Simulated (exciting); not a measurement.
# TaCo (Pm-3m) in exciting: reference runs

Reference runs on TaCo: the cell as given.

All numbers are computed with exciting sodium; they aren't measurements. Logs are shortened: lines on timing, memory, paths and dates and some standing lists are left out, and cuts for length are marked.

## Step 1: The structure

The structure is cubic, space group Pm-3m (No. 221). The conventional cell has a = 3.068 Å, b = 3.068 Å, c = 3.068 Å, α = 90.00°, β = 90.00°, γ = 90.00°. Ta (site symmetry m-3m) is surrounded by 8 Co at 2.66 Å. Co (site symmetry m-3m) has 8 Ta at 2.66 Å as nearest neighbours.

The cell comes from a database or a generator and needn't be the stable form of this composition.

## Step 2: Single point, PBEsol, collinear spin, ferromagnetic start

File input.xml:

```xml
<input>
  <title>TaCo</title>
  <structure speciespath="./" tshift="false">
    <crystal scale="1">
      <basevect>5.798433751076 0.000000000000 0.000000000000</basevect>
      <basevect>0.000000000000 5.798433751076 0.000000000000</basevect>
      <basevect>0.000000000000 0.000000000000 5.798433751076</basevect>
    </crystal>
    <species speciesfile="Ta.xml" rmt="2.3">
      <atom coord="0.000000000000 0.000000000000 0.000000000000" bfcmt="0 0 0"/>
    </species>
    <species speciesfile="Co.xml" rmt="2">
      <atom coord="0.500000000000 0.500000000000 0.500000000000" bfcmt="0 0 -8"/>
    </species>
  </structure>
  <groundstate do="fromscratch" ngridk="9 9 9" rgkmax="9" gmaxvr="14" lmaxapw="10" lmaxmat="10" lmaxvr="8" xctype="GGA_PBE_SOL" stype="Fermi Dirac" swidth="0.00183747" nempty="28" ValenceRelativity="iora*" epsengy="1e-05" epspot="1e-05" maxscl="90" tforce="true" outputlevel="normal">
    <spin reducebf="0.5"/>
  </groundstate>
</input>
```

Potentials or basis: all-electron LAPW+lo, shipped species files, valence relativity iora*.

The run is started by

```bash
$ OMP_NUM_THREADS=1 exciting_smp
```

INFO.OUT:

```text
================================================================================
EXCITING SODIUM started
[... 10 lines left out ...]

 Lattice vectors (cartesian) :
      5.7984337511      0.0000000000      0.0000000000
      0.0000000000      5.7984337511      0.0000000000
      0.0000000000      0.0000000000      5.7984337511

 Reciprocal lattice vectors (cartesian) :
      1.0836004302      0.0000000000      0.0000000000
      0.0000000000      1.0836004302      0.0000000000
      0.0000000000      0.0000000000      1.0836004302

 Unit cell volume                           :     194.9539768393
 Brillouin zone volume                      :       1.2723526725

 Species :    1 (Ta)
     parameters loaded from                 :    Ta.xml
     name                                   :    tantalum
     nuclear charge                         :     -73.00000000
     electronic charge                      :      73.00000000
     atomic mass                            :  329847.84330000
     muffin-tin radius                      :       2.30000000
     # of radial points in muffin-tin       :     450

     atomic positions (lattice) :
       1 :   0.00000000  0.00000000  0.00000000

     magnetic fields (cartesian) :
       1 :   0.00000000  0.00000000  0.00000000

 Species :    2 (Co)
     parameters loaded from                 :    Co.xml
     name                                   :    cobalt
     nuclear charge                         :     -27.00000000
     electronic charge                      :      27.00000000
     atomic mass                            :  107428.65170000
     muffin-tin radius                      :       2.00000000
     # of radial points in muffin-tin       :     350

     atomic positions (lattice) :
       1 :   0.50000000  0.50000000  0.50000000

     magnetic fields (cartesian) :
       1 :   0.00000000  0.00000000 -8.00000000

 Total number of atoms per unit cell        :       2

 Spin treatment                             :    spin-polarised
 Global magnetic field (cartesian) :        0.00000000   0.00000000   0.00000000
 collinear magnetisation in z-direction

 Number of Bravais lattice symmetries       :      48
 Number of crystal symmetries               :      48

 k-point grid                               :       9    9    9
 Total number of k-points                   :      35
 k-point set is reduced with crystal symmetries

 R^MT_min * |G+k|_max (rgkmax)              :       9.00000000
 Species with R^MT_min                      :       2 (Co)
 Maximum |G+k| for APW functions            :       4.50000000
 Maximum |G| for potential and density      :      14.00000000

 G-vector grid sizes                        :      27    27    27
 Total number of G-vectors                  :    9045

 Maximum angular momentum used for
     APW functions                          :      10
     computing H and O matrix elements      :      10
     potential and density                  :       8
     inner part of muffin-tin               :       2

 Total nuclear charge                       :    -100.00000000
 Total electronic charge                    :     100.00000000
 Total core charge                          :      58.00000000
 Total valence charge                       :      42.00000000

 Number of empty states                     :      28
 Total number of valence states             :     100

 Maximum Hamiltonian size                   :     347
 Maximum number of plane-waves              :     308
 Total number of local-orbitals             :      39

 Exchange-correlation type                  :      22
     PBEsol, Phys. Rev. Lett. 100, 136406 (2008)
     Generalised gradient approximation (GGA)

[... 20 lines left out ...]
+ SCF iteration number :    1                                                  +
++++++++++++++++++++++++++++++++++++++++++++++++++++++++++++++++++++++++++++++++
 Total energy                               :    -16997.36682278
 _______________________________________________________________
 Fermi energy                               :         0.45640015
 Kinetic energy                             :     18962.02561729
 Coulomb energy                             :    -35587.73157959
 Exchange energy                            :      -365.25326774
 Correlation energy                         :        -6.40759273
 No external B-field energy in total energy

 DOS at Fermi energy (states/Ha/cell)       :        41.33024460

 Electron charges :
     core                                   :        58.00000000
     core leakage                           :         0.00366366
     valence                                :        42.00000000
     interstitial                           :         4.34204354
     charge in muffin-tin spheres :
                  atom     1    Ta          :        69.41225119
                  atom     2    Co          :        26.24570527
     total charge in muffin-tins            :        95.65795646
     total charge                           :       100.00000000
[... 338 lines left out ...]
 Moments :
     interstitial                           :         0.07998369
     moment in muffin-tin spheres :
                  atom     1    Ta          :         0.12267737
                  atom     2    Co          :         0.90682970
     total moment in muffin-tins            :         1.02950707
     total moment                           :         1.10949076

 RMS change in effective potential (target) :  0.416145E-02  ( 0.100000E-04)
 Absolute change in total energy   (target) :  0.409773E-01  ( 0.100000E-04)
 Charge distance                   (target) :  0.268375E-03  ( 0.100000E-04)
 Abs. change in max-nonIBS-force   (target) :   0.00000      ( 0.500000E-04)

++++++++++++++++++++++++++++++++++++++++++++++++++++++++++++++++++++++++++++++++
[... 5 further cycles ...]
+ SCF iteration number :   16                                                  +
++++++++++++++++++++++++++++++++++++++++++++++++++++++++++++++++++++++++++++++++
 Total energy                               :    -17013.75920794
 _______________________________________________________________
 Fermi energy                               :         0.46484523
 Kinetic energy                             :     18947.53693610
 Coulomb energy                             :    -35589.92161128
 Exchange energy                            :      -364.96874521
 Correlation energy                         :        -6.40578755
 No external B-field energy in total energy

 DOS at Fermi energy (states/Ha/cell)       :        63.10662515

 Electron charges :
     core                                   :        58.00000000
     core leakage                           :         0.00362848
     valence                                :        42.00000000
     interstitial                           :         4.57490363
     charge in muffin-tin spheres :
                  atom     1    Ta          :        70.14873029
                  atom     2    Co          :        25.27636607
     total charge in muffin-tins            :        95.42509637
     total charge                           :       100.00000000
[... 343 lines left out ...]
 Moments :
     interstitial                           :         0.12153576
     moment in muffin-tin spheres :
                  atom     1    Ta          :         0.19734364
                  atom     2    Co          :         1.31830260
     total moment in muffin-tins            :         1.51564625
     total moment                           :         1.63718200

 RMS change in effective potential (target) :  0.236845E-07  ( 0.100000E-04)
 Absolute change in total energy   (target) :  0.272454E-05  ( 0.100000E-04)
 Charge distance                   (target) :  0.675589E-08  ( 0.100000E-04)
 Abs. change in max-nonIBS-force   (target) :   0.00000      ( 0.500000E-04)

++++++++++++++++++++++++++++++++++++++++++++++++++++++++++++++++++++++++++++++++
| Convergency criteria checked for the last 2 iterations                       +
| Convergence targets achieved. Performing final SCF iteration                 +
++++++++++++++++++++++++++++++++++++++++++++++++++++++++++++++++++++++++++++++++
 Total energy                               :    -17013.74389214
 _______________________________________________________________
 Fermi energy                               :         0.46482067
 Kinetic energy                             :     18947.54951823
 Coulomb energy                             :    -35589.91870412
 Exchange energy                            :      -364.96897283
 Correlation energy                         :        -6.40573342
 No external B-field energy in total energy

 DOS at Fermi energy (states/Ha/cell)       :        60.07402939

 Electron charges :
     core                                   :        58.00000000
     core leakage                           :         0.00362819
     valence                                :        42.00000000
     interstitial                           :         4.57561140
     charge in muffin-tin spheres :
                  atom     1    Ta          :        70.14857664
                  atom     2    Co          :        25.27581197
     total charge in muffin-tins            :        95.42438860
     total charge                           :       100.00000000

 Moments :
     interstitial                           :         0.12153571
     moment in muffin-tin spheres :
                  atom     1    Ta          :         0.19734360
                  atom     2    Co          :         1.31830287
     total moment in muffin-tins            :         1.51564647
     total moment                           :         1.63718218

++++++++++++++++++++++++++++++++++++++++++++++++++++++++++++++++++++++++++++++++
+ Self-consistent loop stopped                                                 +
++++++++++++++++++++++++++++++++++++++++++++++++++++++++++++++++++++++++++++++++
 STATE.OUT is written

--------------------------------------------------------------------------------
- Writing atomic positions and forces                                          -
--------------------------------------------------------------------------------

 Atomic positions (lattice) :
 atom     1  Ta  :     0.00000000    0.00000000    0.00000000
 atom     2  Co  :     0.50000000    0.50000000    0.50000000

 Total atomic forces including IBS (cartesian) :
 atom     1  Ta  :     0.00000000    0.00000000    0.00000000
 atom     2  Co  :    -0.00000000    0.00000000   -0.00000000

 Atomic force components including IBS (cartesian) :
 atom     1  Ta  :    -0.00000000    0.00000000    0.00000000   HF force
                 :     0.00000000    0.00000000    0.00000000   core correction
                 :     0.00000000    0.00000000   -0.00000000   IBS correction
 atom     2  Co  :     0.00000000    0.00000000    0.00000000   HF force
                 :    -0.00000000    0.00000000    0.00000000   core correction
                 :     0.00000000   -0.00000000    0.00000000   IBS correction

********************************************************************************
[... 7 lines left out ...]
| EXCITING SODIUM stopped                                                      =
================================================================================
```

Run time: 3.7 min. Hardware: 1 thread of Arm Neoverse V2, shared host; peak memory 0.16 GiB.

Results:

```yaml
Free_energy: -462967.5749 eV
Band_gap_on_the_k_mesh: none (metal or under the smearing width)
Net_moment: 1.64 μB per cell
Site_moments: Ta +0.20; Co +1.32 μB
All_electrons_inside_the_program's_atomic_spheres: Ta 70.15; Co 25.28 (radii Ta 2.3, Co 2.0 bohr)
```

Levels at points of the mesh, in eV from the Fermi level:
Spin up:
| k point | band 20 | band 21 | band 22 | band 23 | band 24 | band 25 |
| --- | --- | --- | --- | --- | --- | --- |
| (0.00, 0.00, 0.00) | -2.37 | -0.16 | -0.16 | 4.02 | 4.02 | 4.02 |
Spin down:
```
           k point  band 17  band 18  band 19  band 20  band 21  band 22  band 23  band 24
(0.00, 0.00, 0.00)    -4.22    -1.52    -1.52    -1.52     1.06     1.06     4.28     4.28
```

Caveat: the log's total energy holds no entropy term; the free energy is that total less TS from the occupations.
